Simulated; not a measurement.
**BAs: moving one atom along a line**

The task, for BAs: measure how stiffly atom 5 (As) is held.

Computed with an electronic-structure code (DFT r2SCAN, scalar-relativistic, plane waves, PAW, unless a step's input says otherwise).

2 further runs of the same task are left out: 2 set aside as unsound or not needed. Runs told in other sessions of the task aren't counted.

## 1. The structure to begin with

The structure is cubic, space group F-43m (No. 216). Conventional cell: a = 4.784 Å, b = 4.784 Å, c = 4.784 Å, α = 90.00°, β = 90.00°, γ = 90.00°. B (site symmetry -43m) has 4 As at 2.07 Å in its first shell of neighbours. Around As (site symmetry -43m) lie 4 B at 2.07 Å.

Coordinates:

```cif
data_structure
_symmetry_space_group_name_H-M 'P 1'
_symmetry_Int_Tables_number 1
_cell_length_a 4.7838
_cell_length_b 4.7838
_cell_length_c 4.7838
_cell_angle_alpha 90.000
_cell_angle_beta 90.000
_cell_angle_gamma 90.000
_cell_volume 109.48
loop_
_atom_site_label
_atom_site_type_symbol
_atom_site_fract_x
_atom_site_fract_y
_atom_site_fract_z
_atom_site_occupancy
B1 B 0.00000 0.00000 0.00000 1
B2 B 0.50000 0.50000 0.00000 1
B3 B 0.50000 0.00000 0.50000 1
B4 B 0.00000 0.50000 0.50000 1
As1 As 0.75000 0.75000 0.75000 1
As2 As 0.25000 0.25000 0.75000 1
As3 As 0.25000 0.75000 0.25000 1
As4 As 0.75000 0.25000 0.25000 1
```

It is built from the cell relaxed beforehand with the same method (13.68 Å³/atom).

## 2. Zero of energy

The cell is repeated 4 times, 8 atoms in all. The reference gives a free energy of -20085.3678 eV, pressure 0.00 GPa, largest force 0.000 eV/Å and gap on the mesh 1.38 eV. It was computed beforehand with the settings of the runs below.

## 3. Setting up moving one atom along a line

Atom 5 (As) is moved by x along the Cartesian unit vector (-0.707, 0.707, 0.000); the cell and all other atoms stay fixed. Forces below are components along that vector, summed over the moved atoms. In a periodic cell its images move with it.

## 4. At x = -0.450 Å

Contents of input.yaml:

```yaml
crystal:
  lattice:
    - [4.7838343937, 0.0, 0.0]
    - [0.0, -4.7838343937, 0.0]
    - [0.0, 0.0, -4.7838343937]
  atoms:
    - { symbol: B, position: [0.0, 0.0, 0.0] }
    - { symbol: B, position: [0.5, 0.5, 0.0] }
    - { symbol: B, position: [0.5, 0.0, 0.5] }
    - { symbol: B, position: [0.0, 0.5, 0.5] }
    - { symbol: As, position: [0.8165152732, 0.8165152732, 0.75] }
    - { symbol: As, position: [0.25, 0.25, 0.75] }
    - { symbol: As, position: [0.25, 0.75, 0.25] }
    - { symbol: As, position: [0.75, 0.25, 0.25] }
basis:
  ecutwfc: 500
kpoints:
  mp_grid: { grid: [6, 6, 6] }
hamiltonian:
  xc: r2scan
scf:
  occupations: { method: gaussian, width: 0.05 }
output:
  forces: true
  stress: true
  eigenvalues: true
```

Command:

```console
> dft run input.yaml --threads 1 --pin off --max-ram 2560MiB --backend cpu --events-out ev --progress --plain --runs-dir out
```

What it wrote, shortened:

```text
Warning: RAYON_NUM_THREADS=1 ignored (pool sized by the plan → 1); use --threads N
[...]
Pseudopotentials: kind: paw
Pseudopotential: B, paw, valence charge 3, recommended cutoff 500 eV (meta_gga), B.paw
Pseudopotential: As, paw, valence charge 15, recommended cutoff 500 eV (meta_gga), As.paw
Functional definition: r2SCAN
[...]
Crystal: 8 atoms, lattice volume = 109.478 Å³
Basis set: ecut = 500 eV, 2801 PW (Γ), exchange–correlation on 144×144×144 points (64 copies of the dense FFT grid, shifted against one another)
Bands: 44, of which v1, the nominal top of the filled ones, is band 36 counted from 1 (35 counted from 0)
Symmetry: 2 space group operations
Space group: Cm (ITA 8), of the structure as read, at distance tolerance 4.8e-5 Å
k-points: 68 of 216 (time reversal used)
[...]
SCF iter   1: F=—  HF=-20083.139709 eV  |F-HF|=—  |Δ(HF+E_count)|=         —  Δρ=6.51e-3  dr2=5.36e-2  dr2_τ=3.96e-1  ethr=1.77e-3  ⟨swp⟩=6.4  Hψ=11958  notcnv=0  defer=5
[...]
SCF iter   7: F=-20083.231444 eV  HF=-20083.231444 eV  |F-HF|=1.88e-8  |Δ(HF+E_count)|=   1.46e-7  Δρ=5.26e-6  dr2=2.49e-8  dr2_τ=1.20e-9  ethr=1.39e-10  ⟨swp⟩=9.6  Hψ=12802  notcnv=0
[...]
SCF converged after 7 iterations
Free energy (F): -20083.231444 eV
[...]
E sigma→0 (E₀):  -20083.231444 eV
Fermi energy:    11.643106 eV
[...]
--- Forces (eV/Å), atoms counted from 1 ---
  atom   1  B      3.84165283    -3.84165283    -4.65493397
  atom   2  B      0.87828485    -0.87828485     0.39297980
  atom   3  B      0.61504415    -0.42666155    -0.21548006
  atom   4  B      0.42666155    -0.61504415    -0.21548006
  atom   5  As    -6.95795397     6.95795397     4.52975453
  atom   6  As     1.01598178    -1.01598178    -0.03571521
  atom   7  As     0.89558283     0.71527372     0.09945153
  atom   8  As    -0.71527372    -0.89558283     0.09945153
[...]
--- Stress (GPa, compression-positive) ---
        3.277611      -3.986603      -5.023338
       -3.986603       3.277611       5.023338
       -5.023336       5.023336       7.171773
  P = ⅓ Tr σ = 4.5757 GPa (45.757 kbar)
--- Band table (eV; the first three rows and the last of 68) ---
[...]
```

Wall time 93 s (1 thread of Intel Xeon at 2.50GHz (Skylake/Cascade Lake), shared host); peak memory 0.69 GiB.

## 5. x = 0.360 Å

input.yaml: that of step 4 with these lines changed.

```diff
@@ -10,3 +10,3 @@
     - { symbol: B, position: [0.0, 0.5, 0.5] }
-    - { symbol: As, position: [0.8165152732, 0.8165152732, 0.75] }
+    - { symbol: As, position: [0.6967877815, 0.6967877815, 0.75] }
     - { symbol: As, position: [0.25, 0.25, 0.75] }
```

Command:

```console
> dft run input.yaml --threads 1 --pin off --max-ram 2560MiB --backend cpu --events-out ev --progress --plain --runs-dir out
```

What it wrote, shortened:

```text
Warning: RAYON_NUM_THREADS=1 ignored (pool sized by the plan → 1); use --threads N
[...]
Pseudopotentials: kind: paw
Pseudopotential: B, paw, valence charge 3, recommended cutoff 500 eV (meta_gga), B.paw
Pseudopotential: As, paw, valence charge 15, recommended cutoff 500 eV (meta_gga), As.paw
Functional definition: r2SCAN
[...]
Crystal: 8 atoms, lattice volume = 109.478 Å³
Basis set: ecut = 500 eV, 2801 PW (Γ), exchange–correlation on 144×144×144 points (64 copies of the dense FFT grid, shifted against one another)
Bands: 44, of which v1, the nominal top of the filled ones, is band 36 counted from 1 (35 counted from 0)
Symmetry: 2 space group operations
Space group: Cm (ITA 8), of the structure as read, at distance tolerance 4.8e-5 Å
k-points: 68 of 216 (time reversal used)
[...]
SCF converged after 7 iterations
Free energy (F): -20084.018567 eV
[...]
E sigma→0 (E₀):  -20084.018567 eV
Fermi energy:    11.707241 eV
[...]
--- Forces (eV/Å), atoms counted from 1 ---
  atom   1  B     -0.86643112     0.86643112     0.41815483
  atom   2  B     -2.76190096     2.76190096    -3.01252793
  atom   3  B     -0.37336746     0.50253882    -0.14206494
  atom   4  B     -0.50253882     0.37336746    -0.14206494
  atom   5  As     5.42698181    -5.42698181     2.74824896
  atom   6  As    -0.79370502     0.79370502    -0.02460466
  atom   7  As    -0.73141232    -0.60238231     0.07743651
  atom   8  As     0.60238231     0.73141232     0.07743651
[...]
--- Stress (GPa, compression-positive) ---
        2.120081      -2.605403       3.471899
       -2.605403       2.120081      -3.471899
        3.471898      -3.471898       4.335586
  P = ⅓ Tr σ = 2.8586 GPa (28.586 kbar)
--- Band table (eV; the first three rows and the last of 68) ---
[...]
```

It took 1.9 min on 1 thread of Intel Xeon at 2.50GHz (Skylake/Cascade Lake), shared host; peak memory 0.69 GiB.

## 6. Point x = -0.270 Å

input.yaml: that of step 5 with these lines changed.

```diff
@@ -10,3 +10,3 @@
     - { symbol: B, position: [0.0, 0.5, 0.5] }
-    - { symbol: As, position: [0.6967877815, 0.6967877815, 0.75] }
+    - { symbol: As, position: [0.7899091639, 0.7899091639, 0.75] }
     - { symbol: As, position: [0.25, 0.25, 0.75] }
```

Command:

```console
> dft run input.yaml --threads 1 --pin off --max-ram 2560MiB --backend cpu --events-out ev --progress --plain --runs-dir out
```

What it wrote, shortened:

```text
Warning: RAYON_NUM_THREADS=1 ignored (pool sized by the plan → 1); use --threads N
[...]
Pseudopotentials: kind: paw
Pseudopotential: B, paw, valence charge 3, recommended cutoff 500 eV (meta_gga), B.paw
Pseudopotential: As, paw, valence charge 15, recommended cutoff 500 eV (meta_gga), As.paw
Functional definition: r2SCAN
[...]
Crystal: 8 atoms, lattice volume = 109.478 Å³
Basis set: ecut = 500 eV, 2801 PW (Γ), exchange–correlation on 144×144×144 points (64 copies of the dense FFT grid, shifted against one another)
Bands: 44, of which v1, the nominal top of the filled ones, is band 36 counted from 1 (35 counted from 0)
Symmetry: 2 space group operations
Space group: Cm (ITA 8), of the structure as read, at distance tolerance 4.8e-5 Å
k-points: 68 of 216 (time reversal used)
[...]
SCF converged after 7 iterations
Free energy (F): -20084.616876 eV
[...]
E sigma→0 (E₀):  -20084.616876 eV
Fermi energy:    11.738960 eV
[...]
--- Forces (eV/Å), atoms counted from 1 ---
  atom   1  B      1.84923436    -1.84923436    -1.81421677
  atom   2  B      0.78462506    -0.78462506     0.41462127
  atom   3  B      0.38017130    -0.30288041    -0.08127290
  atom   4  B      0.30288041    -0.38017130    -0.08127290
  atom   5  As    -3.98834410     3.98834410     1.47748138
  atom   6  As     0.58377321    -0.58377321    -0.01529628
  atom   7  As     0.55710481     0.46944620     0.04998024
  atom   8  As    -0.46944620    -0.55710481     0.04998024
[...]
--- Stress (GPa, compression-positive) ---
        1.201465      -1.485923      -2.271586
       -1.485923       1.201465       2.271586
       -2.271586       2.271586       2.335781
  P = ⅓ Tr σ = 1.5796 GPa (15.796 kbar)
--- Band table (eV; the first three rows and the last of 68) ---
[...]
```

Run time: 1.7 min. Hardware: 1 thread of Intel Xeon at 2.50GHz (Skylake/Cascade Lake), shared host; peak memory 0.69 GiB.

## 7. All points together

The scan, with free energies counted from the undisturbed cell:

| x (Å) | ΔE (meV/cell) | force on the moved atoms (eV/Å) | pressure (GPa) | gap on the mesh (eV) |
| --- | --- | --- | --- | --- |
| -0.450 | 2136.3 | 9.840 | 4.6 | 0.63 |
| -0.270 | 750.9 | 5.640 | 1.6 | 0.69 |
| 0.000 | 0.0 | 0.000 | 0.0 | 1.38 |
| 0.360 | 1349.2 | -7.675 | 2.9 | 0.71 |

## 8. What came out

```
                                                        quantity        value
force constant along x, from the points at -0.270, 0 and 0.360 Å  21.07 eV/Å²
```

**Reading.** The restoring force grows by 21.07 eV/Å per Å near the site; for the mass of As against a rigid frame that is a vibration of about 277 cm⁻¹. The step of 0.36 Å is wide, so anharmonic terms mix in. The undisturbed cell stays the lowest of the sampled points. The gap on the mesh stays between 0.63 and 1.38 eV.
